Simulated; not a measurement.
Cr3Ni: convergence with k mesh

Input of the first run (k mesh 3 × 3 × 3); the others differ in this setting and in those tied to it:

File input.yaml:

```yaml
crystal:
  lattice:
    - [0.0, 2.879933, 2.879933]
    - [2.879933, 0.0, 2.879933]
    - [2.879933, 2.879933, 0.0]
  atoms:
    - { symbol: Ni, position: [0.0, 0.0, 0.0], spin: 1.0 }
    - { symbol: Cr, position: [0.5, 0.5, 0.5], spin: 3.0 }
    - { symbol: Cr, position: [0.25, 0.25, 0.25], spin: 3.0 }
    - { symbol: Cr, position: [0.75, 0.75, 0.75], spin: 3.0 }
hamiltonian:
  xc: lda
  pseudopotentials: { kind: paw, level: accurate }
magnetization:
  spin_polarized: true
kpoints:
  mp_grid: { grid: [3, 3, 3] }
scf:
  occupations: { method: gaussian, width: 0.1 }
output:
  forces: true
  stress: true
  eigenvalues: true
```

Potentials or basis: built-in PAW earlier set.

Command:

```sh
$ dft run input.yaml --threads 2 --pin off --max-ram 5632MiB --backend cpu --events-out ev --progress --plain --runs-dir out
```

The cell comes from a database or a generator and needn't be the stable form of this composition.

Hardware: 2 threads of Arm Neoverse V2 (shared host).

The values tried are 3 × 3 × 3, 4 × 4 × 4, 5 × 5 × 5, 6 × 6 × 6, 7 × 7 × 7, 9 × 9 × 9, 11 × 11 × 11, 13 × 13 × 13, loosest first. From which on does the energy stay within 1 meV/atom of the tightest run that finished?

From 9 × 9 × 9 on.

```tsv
k mesh	energy less the tightest run, at zero smearing (meV/atom)	pressure (GPa)	absolute moment (μB)	SCF cycles	CPU time (s)	peak memory (GiB)
3 × 3 × 3	31.91	-18.07	4.33	17	16	0.5
4 × 4 × 4	-15.20	-17.60	5.06	13	12	0.5
5 × 5 × 5	-2.29	-18.83	4.49	13	14	0.51
6 × 6 × 6	-1.99	-19.00	4.45	16	47	0.83
7 × 7 × 7	-1.90	-18.97	4.47	16	64	0.94
9 × 9 × 9	-0.50	-18.69	4.58	17	130	1.3
11 × 11 × 11	-0.48	-18.60	4.61	17	210	1.9
13 × 13 × 13	0.00	-18.64	4.59	18	310	2.6
```

Against the tightest run, the pressure stays within 0.1 GPa from 9 × 9 × 9 on; the absolute moment stays within 0.02 μB from 9 × 9 × 9 on. Meshes of other sizes hit other points, so gaps and Fermi surfaces needn't settle smoothly. The tightest run that finished is the yardstick and may itself not be fully converged.

Caveat, for the tightest run too: so large a pressure means that the cell lies far from this level's equilibrium, or that cutoff or potentials fall short; the PAW data sets come from PBE, with cores solved anew for the run's functional, which leaves a small shift of forces and pressure; the starting moments weren't kept.
